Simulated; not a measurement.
# CrI3: magnetic states, part 3 of 3

The task, for CrI3: compare magnetic states; the runs are relaxing cell and atoms, phonons and single point.

DFT PBE+D3(BJ), scalar-relativistic, plane waves, PAW. Earlier steps stand in the parts before.

## Step 4: Single point: moments +−

It takes the final geometry of step 2: starting moments are set anew.

Contents of input.yaml:

```yaml
crystal:
  lattice:
    - [3.4090608634, 1.9682222072, 6.4933863946]
    - [-3.4090608634, 1.9682222072, 6.4933863946]
    - [0.0, -3.9364444143, 6.4933863946]
  atoms:
    - { symbol: Cr, position: [0.3338624453, 0.3338624453, 0.3338624453], spin: 3.0 }
    - { symbol: Cr, position: [0.6661375547, 0.6661375547, 0.6661375547], spin: -3.0 }
    - { symbol: I, position: [0.7317635218, 0.4294043731, 0.0782705262] }
    - { symbol: I, position: [0.0782705262, 0.7317635218, 0.4294043731] }
    - { symbol: I, position: [0.4294043731, 0.0782705262, 0.7317635218] }
    - { symbol: I, position: [0.2682364782, 0.5705956269, 0.9217294738] }
    - { symbol: I, position: [0.9217294738, 0.2682364782, 0.5705956269] }
    - { symbol: I, position: [0.5705956269, 0.9217294738, 0.2682364782] }
magnetization:
  spin_polarized: true
scf:
  occupations: { method: gaussian, width: 0.02 }
output:
  forces: true
  stress: true
  populations: true
hamiltonian:
  dispersion: d3bj
  xc: pbe
kpoints:
  mp_grid: { grid: [5, 5, 5] }
```

Started as:

```sh
$ dft run input.yaml --threads 4 --pin off --max-ram 9216MiB --backend cpu --events-out ev --progress --plain --runs-dir out
```

The program printed:

```text
Warning: RAYON_NUM_THREADS=4 ignored (pool sized by the plan → 4); use --threads N
Engine: dft, x86_64-unknown-linux-gnu
Pseudopotentials: kind: paw
Pseudopotential: Cr, paw, valence charge 14, recommended cutoff 420 eV (normal), Cr.paw
Pseudopotential: I, paw, valence charge 17, recommended cutoff 420 eV (normal), I.paw
Functional definition: PBE
  parameter kappa = 0.804
  parameter beta = 0.06672455060314922
  exchange = pbe_x(kappa = kappa, mu = beta*pi^2/3)
  correlation = pbe_c(beta = beta)
Crystal: 8 atoms, lattice volume = 261.416 Å³
Basis set: ecut = 420 eV, 5145 PW (Γ), exchange–correlation on 108×108×108 points (8 copies of the dense FFT grid, shifted against one another)
Bands: 82, of which v1, the nominal top of the filled ones, is band 65 counted from 1 (64 counted from 0)
Symmetry: 3 space group operations
Space group: R3 (ITA 146), of the structure as read, at distance tolerance 6.4e-5 Å
Magnetic group: BNS 148.19 (UNI 1249), of the structure as read, at distance tolerance 6.4e-5 Å
k-points: 23 of 125 (time reversal used)
Non-local potential: Cr, projectors of the file, l = 0: 3, l = 1: 2, l = 2: 3, l = 3: 1
Non-local potential: I, projectors of the file, l = 0: 2, l = 1: 2, l = 2: 2, l = 3: 2
PAW form: soft (Blöchl's): semilocal exchange-correlation on the pseudo side does not see the compensation charge
PAW one-centre angular grid: Cr, 590 points (default); XC on 64 Gauss nodes
PAW one-centre angular grid: I, 590 points (default); XC on 64 Gauss nodes
Initial density: superposition of atomic densities (chi_scale 0.1, normalization cell, long waves kept (reshape's long-wave potential 0.07 eV rms))
Starting moments: Σ|m| = 6 μB on 2 of 8 sites
Starting magnetic order: antiferromagnet; an inversion exchanges its spin sublattices: spin-degenerate at every k-point
Initial wavefunctions: pseudopotential atomic-orbital guess
Functional: x = pbe(κ = 0.804, μ = 0.2195149727645171), c = pbe(β = 0.06672455060314922)
SCF iter   1: F=—  HF=-51841.207622 eV  |F-HF|=—  |Δ(HF+E_count)|=         —  Δρ=2.59e-2 (↑2.59e-2 ↓2.59e-2)  dr2=1.18e1  dr2_m=6.94e-1  M=0.000 μB ∫|m|=6.859 μB  β_m=0.30  ethr=3.10e-3  ⟨swp⟩=7.4  Hψ=15539  notcnv=0  defer=94
Mixer restart at iter 1: flushing history
preconditioner: auto → Resta (q_TF=auto, 2.428 Å⁻¹)  ε∞=4.6  [insulator: Δε(μ)=0.802 eV  Ē_g=8.909 eV  σ=0.020 eV  W_gap=1.00  n_scr=58 (ndim 8)  ℏωp=16.9 eV  f_vac=0.056  D(μ)=0.00/eV (n_scr^D=0)  ε∞_Penn≈4.6]
spin=Collinear: Resta preconditioning applied to the charge; magnetization (m = ρ↑ − ρ↓) channel mixes plain (no charge-response kernel on spin).
SCF iter   2: F=—  HF=-51839.573695 eV  |F-HF|=—  |Δ(HF+E_count)|=    1.63e0  Δρ=1.48e-2 (↑1.48e-2 ↓1.48e-2)  dr2=2.73e0  dr2_m=2.61e-1  M=0.000 μB ∫|m|=6.815 μB  β_m=0.41  ethr=3.10e-3  ⟨swp⟩=3.0  Hψ=5164  notcnv=0  defer=460
SCF iter   3: F=—  HF=-51839.048298 eV  |F-HF|=—  |Δ(HF+E_count)|=   5.25e-1  Δρ=7.78e-3 (↑7.77e-3 ↓7.78e-3)  dr2=2.94e-1  dr2_m=9.23e-2  M=0.000 μB ∫|m|=6.912 μB  β_m=0.52  ethr=2.10e-3  ⟨swp⟩=2.0  Hψ=4898  notcnv=0  defer=460
SCF iter   4: F=—  HF=-51839.148282 eV  |F-HF|=—  |Δ(HF+E_count)|=   1.00e-1  Δρ=2.65e-3 (↑2.65e-3 ↓2.65e-3)  dr2=7.57e-2  dr2_m=5.43e-3  M=0.000 μB ∫|m|=6.925 μB  β_m=0.69  ethr=2.26e-4  ⟨swp⟩=3.0  Hψ=5934  notcnv=0  defer=460
SCF iter   5: F=—  HF=-51839.172512 eV  |F-HF|=—  |Δ(HF+E_count)|=   2.42e-2  Δρ=4.76e-4 (↑4.76e-4 ↓4.76e-4)  dr2=1.72e-3  dr2_m=1.90e-4  M=0.000 μB ∫|m|=6.926 μB  β_m=0.76  ethr=5.83e-5  ⟨swp⟩=3.0  Hψ=5476  notcnv=0  defer=460
SCF iter   6: F=—  HF=-51839.173391 eV  |F-HF|=—  |Δ(HF+E_count)|=   8.79e-4  Δρ=3.61e-4 (↑3.61e-4 ↓3.60e-4)  dr2=1.64e-3  dr2_m=2.72e-5  M=0.000 μB ∫|m|=6.929 μB  β_m=0.88  ethr=1.33e-6  ⟨swp⟩=2.0  Hψ=7126  notcnv=0  defer=460
SCF iter   7: F=—  HF=-51839.173796 eV  |F-HF|=—  |Δ(HF+E_count)|=   4.05e-4  Δρ=5.59e-5 (↑5.59e-5 ↓5.10e-5)  dr2=3.87e-5  dr2_m=1.22e-6  M=0.000 μB ∫|m|=6.924 μB  β_m=0.94  ethr=1.26e-6  ⟨swp⟩=2.0  Hψ=5039  notcnv=0  defer=460
SCF iter   8: F=—  HF=-51839.173845 eV  |F-HF|=—  |Δ(HF+E_count)|=   4.96e-5  Δρ=3.73e-5 (↑2.38e-5 ↓3.73e-5)  dr2=1.10e-5  dr2_m=2.93e-7  M=0.000 μB ∫|m|=6.924 μB  β_m=0.93  ethr=2.98e-8  ⟨swp⟩=3.0  Hψ=6610  notcnv=0  defer=460
SCF iter   9: F=—  HF=-51839.173851 eV  |F-HF|=—  |Δ(HF+E_count)|=   5.85e-6  Δρ=1.97e-5 (↑1.52e-5 ↓1.97e-5)  dr2=2.69e-6  dr2_m=1.53e-7  M=0.000 μB ∫|m|=6.924 μB  β_m=0.76  ethr=8.47e-9  ⟨swp⟩=2.0  Hψ=6739  notcnv=0  defer=460
SCF iter  10: F=—  HF=-51839.173852 eV  |F-HF|=—  |Δ(HF+E_count)|=   3.75e-7  Δρ=1.17e-5 (↑1.17e-5 ↓5.10e-6)  dr2=8.90e-7  dr2_m=3.21e-8  M=0.000 μB ∫|m|=6.924 μB  β_m=0.65  ethr=2.07e-9  ⟨swp⟩=2.0  Hψ=6739  notcnv=0  defer=460
SCF iter  11: F=—  HF=-51839.173852 eV  |F-HF|=—  |Δ(HF+E_count)|=   1.49e-7  Δρ=2.87e-6 (↑2.87e-6 ↓2.09e-6)  dr2=7.65e-8  dr2_m=3.30e-9  M=0.000 μB ∫|m|=6.924 μB  β_m=0.82  ethr=6.85e-10  ⟨swp⟩=2.0  Hψ=5027  notcnv=0  defer=460
SCF iter  12: F=-51839.173852 eV  HF=-51839.173852 eV  |F-HF|=3.35e-9  |Δ(HF+E_count)|=   1.01e-7  Δρ=4.56e-7 (↑4.56e-7 ↓4.33e-7)  dr2=3.42e-9  dr2_m=8.53e-12  M=0.000 μB ∫|m|=6.924 μB  ethr=5.89e-11  ⟨swp⟩=12.7  Hψ=20076  notcnv=0
SCF 1 converged in 12 iterations: F = -51839.173852 eV  dr2 = 3.42e-9
WARN: an SCF from ferromagnetic starting moments (-3.00, -3.00, 0.00, 0.00, 0.00, 0.00, 0.00, 0.00 Bohr magnetons, atom by atom) was not made, by what the run has read of turns of its moments that order reads lower: the deck asks for what bars it, or types moments that do (magnetization.spin_polarized, in the input reference, names some of the keys), or the run goes by scf.lower_state_search: light, the default, which as a rule tries one only behind a close that has lost an order of both signs, or on which an open d or half-filled 4f shell of a PAW file has lost a moment that was set nearer to Hund's than to what is left; or, under a Hubbard U, one that names an f shell that the input leaves bare beside given moments, or a larger moment for a shell of low spin that is given one. standard, with a start from the atoms, tries one behind each close (in a relaxation, ahead of its steps or at their end). To set out from that order, type those moments (crystal.atoms[].spin; where shells were raised to Hund's moment, beside crystal.symmetry.detect: false) under scf.lower_state_search: light. The bands of the close that named these starting moments, or of the one ahead of a search that led to it (under cold or Methfessel-Paxton smearing those of the Gaussian ahead of it) read a cost of -37.34 meV for the turn to them, carried on from a small turn (-37.34 by the pairs of d shells alone)
SCF converged after 12 iterations
Magnetization: 0.0000 μB (65.0000 up, 65.0000 down)
Absolute magnetization: 6.9234 μB (∫|ρ↑−ρ↓|, with the PAW one-centre terms)
Spin contamination: 3.1503 ħ² per cell (⟨S²⟩ above its minimum at these occupations)
Per-site moments (μB) at R_I (Å): [(2.8639352896851102, 1.118328209984982), (-2.8639341930213984, 1.1183282099849827), (4.0737694398911445e-5, 1.1183282099849832), (4.073769439881377e-5, 1.1183282099849832), (4.073769439885627e-5, 1.1183282099849827), (-4.080383598539543e-5, 1.1183282099849825), (-4.0803835985481214e-5, 1.1183282099849825), (-4.08038359856026e-5, 1.118328209984982)]
Free energy (F): -51839.173852 eV
Harris-Foulkes:  -51839.173852 eV  (|F-HF|=3.35e-9)
Internal energy: -51839.173852 eV  (E = F + TS)
E sigma→0 (E₀):  -51839.173852 eV
Fermi energy:    7.624023 eV
--- Per-component energies (eV) ---
  E_band       = -2777.200684
  E_kinetic    = 1815.471207
  E_local      = -16426.123003  (includes V_loc(G=0)·N_el)
  E_nonlocal   = -379.888650
  E_hartree    = 8159.837608
  E_xc         = -1044.261972
  E_vxc        = -1123.137188  (∫ρ·V_xc dr)
  E_paw        = -31292.129167  (= ΣΔE_a)
  E_vpaw       = -2983.197973  (= ΣTr[D̂ρ^β])
  E_aug_tail   = 0.000565  (compensation charges beyond the density's cutoff)
  E_ewald      = -12669.077400
  E_disp       = -3.003039  (pairwise vdW)
  E_smearing   = -0.000000  (= −TS)
  E_closure    = -0.000000  (closes the sum)
  Σ components = -51839.173852   (vs F -51839.173852, Δ=0.00e0)
--- Forces (eV/Å), atoms counted from 1 ---
  atom   1  Cr     0.00000000    -0.00000000    -0.01069195
  atom   2  Cr    -0.00000000     0.00000000     0.01069177
  atom   3  I     -0.01784775     0.00000728     0.01023390
  atom   4  I      0.00891757    -0.01546025     0.01023390
  atom   5  I      0.00893019     0.01545297     0.01023390
  atom   6  I      0.01784753    -0.00001207    -0.01023395
  atom   7  I     -0.00891331     0.01546245    -0.01023395
  atom   8  I     -0.00893422    -0.01545038    -0.01023395
  max |Σ_I F_I| component: 3.15e-7 eV/Å
--- Stress (GPa, compression-positive) ---
       -0.167885       0.000000      -0.000000
       -0.000000      -0.167885       0.000000
       -0.000000       0.000000       0.168500
  P = ⅓ Tr σ = -0.0558 GPa (-0.558 kbar)
--- Band table (eV; the first three rows and the last of 46) ---
  k-point 0 ↑: bands = ["-65.4858", "-62.5001", "-37.4607", "-37.4607", "-37.4607", "-37.4543", "-37.4543", "-37.4539", "-37.4503", "-37.4502", "-37.4502", "-37.4496", "-37.4486", "-37.4486", "-37.3616", "-37.3616", "-37.3614", "-37.3608", "-37.3608", "-37.3608", "-37.3404", "-37.3404", "-37.3403", "-37.3396", "-37.3390", "-37.3390", "-37.3228", "-37.3228", "-37.3217", "-37.3192", "-37.3190", "-37.3190", "-36.8315", "-36.8306", "-36.8306", "-33.9093", "-33.8957", "-33.8957", "-6.0432", "-5.0122", "-4.8311", "-4.8311", "-4.7607", "-4.7607", "2.4768", "2.6627", "3.3608", "3.3608", "3.5537", "3.5537", "3.7814", "4.4549", "4.5871", "4.5871", "5.0685", "5.1593", "5.1593", "6.0007", "6.0007", "6.1382", "6.5983", "6.5983", "6.9376", "6.9732", "6.9732", "8.4721", "8.4721", "8.9713", "9.2493", "9.2493", "9.7787", "9.7787", "12.1097", "12.3299", "12.7991", "13.4918", "13.6046", "13.6046", "13.8348", "13.8348", "15.0916", "15.3454"]
  k-point 1 ↑: bands = ["-65.4858", "-62.5001", "-37.4611", "-37.4607", "-37.4603", "-37.4544", "-37.4543", "-37.4537", "-37.4503", "-37.4502", "-37.4501", "-37.4494", "-37.4486", "-37.4486", "-37.3616", "-37.3616", "-37.3614", "-37.3609", "-37.3608", "-37.3606", "-37.3405", "-37.3404", "-37.3401", "-37.3395", "-37.3391", "-37.3391", "-37.3228", "-37.3227", "-37.3217", "-37.3194", "-37.3190", "-37.3188", "-36.8315", "-36.8306", "-36.8306", "-33.9093", "-33.8957", "-33.8956", "-5.9457", "-4.9874", "-4.9561", "-4.8638", "-4.7856", "-4.7591", "2.5291", "2.6631", "3.2537", "3.3717", "3.4538", "3.7810", "4.1670", "4.5159", "4.5633", "4.8372", "5.0175", "5.2365", "5.2927", "5.7904", "5.8957", "6.1547", "6.3229", "6.5042", "6.6433", "6.8449", "6.9332", "8.4141", "8.4755", "9.0515", "9.1937", "9.2707", "9.7013", "9.7585", "12.3085", "12.7857", "13.0518", "13.1502", "13.4279", "13.6302", "14.2858", "14.4823", "14.6637", "14.8262"]
  k-point 2 ↑: bands = ["-65.4858", "-62.5001", "-37.4613", "-37.4607", "-37.4602", "-37.4547", "-37.4544", "-37.4534", "-37.4503", "-37.4502", "-37.4501", "-37.4491", "-37.4487", "-37.4487", "-37.3617", "-37.3615", "-37.3614", "-37.3610", "-37.3609", "-37.3605", "-37.3407", "-37.3405", "-37.3400", "-37.3394", "-37.3392", "-37.3391", "-37.3230", "-37.3227", "-37.3216", "-37.3195", "-37.3189", "-37.3188", "-36.8315", "-36.8306", "-36.8306", "-33.9093", "-33.8957", "-33.8957", "-5.6900", "-5.2657", "-4.9068", "-4.8934", "-4.8356", "-4.8014", "2.4700", "2.9776", "3.0826", "3.5395", "3.6931", "4.1121", "4.2479", "4.3965", "4.5900", "4.7897", "4.9289", "5.3739", "5.5458", "5.5954", "5.8311", "6.0058", "6.2290", "6.3097", "6.4628", "6.6249", "6.9480", "8.3535", "8.5013", "9.0113", "9.1199", "9.3395", "9.6734", "9.7581", "11.9239", "12.5341", "13.1341", "13.5423", "13.6032", "13.9535", "13.9859", "14.3461", "14.3659", "14.4204"]
  k-point 22 ↓: bands = ["-65.4858", "-62.5001", "-37.4611", "-37.4608", "-37.4602", "-37.4546", "-37.4543", "-37.4537", "-37.4503", "-37.4502", "-37.4501", "-37.4495", "-37.4486", "-37.4486", "-37.3616", "-37.3616", "-37.3615", "-37.3609", "-37.3608", "-37.3606", "-37.3405", "-37.3404", "-37.3401", "-37.3395", "-37.3391", "-37.3391", "-37.3227", "-37.3226", "-37.3215", "-37.3196", "-37.3191", "-37.3190", "-36.8315", "-36.8306", "-36.8306", "-33.9093", "-33.8957", "-33.8957", "-5.7397", "-5.2666", "-4.9910", "-4.9043", "-4.7480", "-4.7296", "2.5450", "3.2988", "3.4655", "3.5616", "3.7417", "3.9037", "4.1919", "4.3389", "4.4259", "4.7438", "4.9185", "5.0431", "5.1879", "5.5620", "5.7642", "5.9484", "6.0752", "6.3645", "6.4064", "6.7467", "6.8331", "8.3100", "8.3499", "9.1212", "9.2254", "9.2825", "9.6097", "9.6921", "11.9194", "12.9244", "13.3866", "13.8563", "14.1042", "14.2262", "14.3438", "14.6562", "14.7258", "14.9005"]
--- Löwdin populations: 8 sites ---
  site symbol       q [e]    m [muB]
     0     Cr     13.4248     3.0867
     1     Cr     13.4248    -3.0867
     2      I     17.1177    -0.0003
     3      I     17.1177    -0.0003
     4      I     17.1177    -0.0003
     5      I     17.1177     0.0003
     6      I     17.1177     0.0003
     7      I     17.1177     0.0003
  spilling = 0.003417 (of n_electrons = 130.000000)
```

Caution: the run may have ended on a state that is not the lowest.

It took 34 s on 4 threads of Intel Xeon Platinum 8488C (Sapphire Rapids), shared host; peak memory 1.4 GiB.

Per atom:

```csv
atom,moment in the atom's sphere (μB),Löwdin electrons
Cr1,2.86,13.42
Cr2,-2.86,13.42
I3,0.00,17.12
I4,0.00,17.12
I5,0.00,17.12
I6,0.00,17.12
I7,0.00,17.12
I8,0.00,17.12
```

The Löwdin counts miss 0.44 of the 130 electrons, which the atomic orbitals do not span, so they are no charges.

## Step 5: The runs side by side

What follows sums up all 3 parts.

```
step  volume (Å³/atom)  pressure (GPa)  energy above the lowest (meV/atom)  gap on the mesh (eV)  moment (μB/cell)  largest site moment (μB)  time
   2             32.68             0.0                                 0.0                  1.12              6.00                      2.92  55 s
   4             32.68            -0.1                                 5.6                  1.30              0.00                      2.86  34 s
```

```
                                 quantity                                                                        value
      relaxed cell, step 2 (conventional)  a = 6.818 Å, b = 6.818 Å, c = 19.480 Å, α = 90.00°, β = 90.00°, γ = 120.00°
optical modes at Γ (without the LO field)                                                               54 to 249 cm⁻¹
                     ε∞, principal values                                                             6.68, 8.42, 8.42
                    ε0 with the ions free                                                                6.9, 9.7, 9.7
                        mean Born charges                                                          Cr +2.04, I -0.68 e
                   LO modes for q along x                                                                112, 231 cm⁻¹
```

What this shows: Among the states tried with PBE+D3(BJ), step 2 (total moment held at 6 μB) is lowest, 5.6 meV/atom under the next distinct state, step 4; cells and meshes that differ add noise of their own. No zone-centre mode is imaginary. That tests stability at Γ alone. Of the static screening, 10 % comes from the ions' motion, most of it from the mode at 216 cm⁻¹. Measured lines, each beside the nearest calculated frequency (matched by position alone): 103 measured, 104 calculated; 107 measured, 104 calculated cm⁻¹; the first is 103 cm⁻¹ (5 K; “Low-temperature monoclinic layer stacking in atomically thin CrI3 crystals”, 2019, arxiv:1908.09607). Two lines fall on one calculated mode, so one of these pairs is wrong. Other magnetic orders or occupations could lie lower; they were not searched in full. Spin-orbit coupling is left out, which matters for the bands of I.

These are semilocal Kohn-Sham gaps, which aren't the measured quantity. Such gaps usually fall short of the measured ones; spin-orbit coupling, left out here, narrows gaps with I, so the two errors partly cancel.
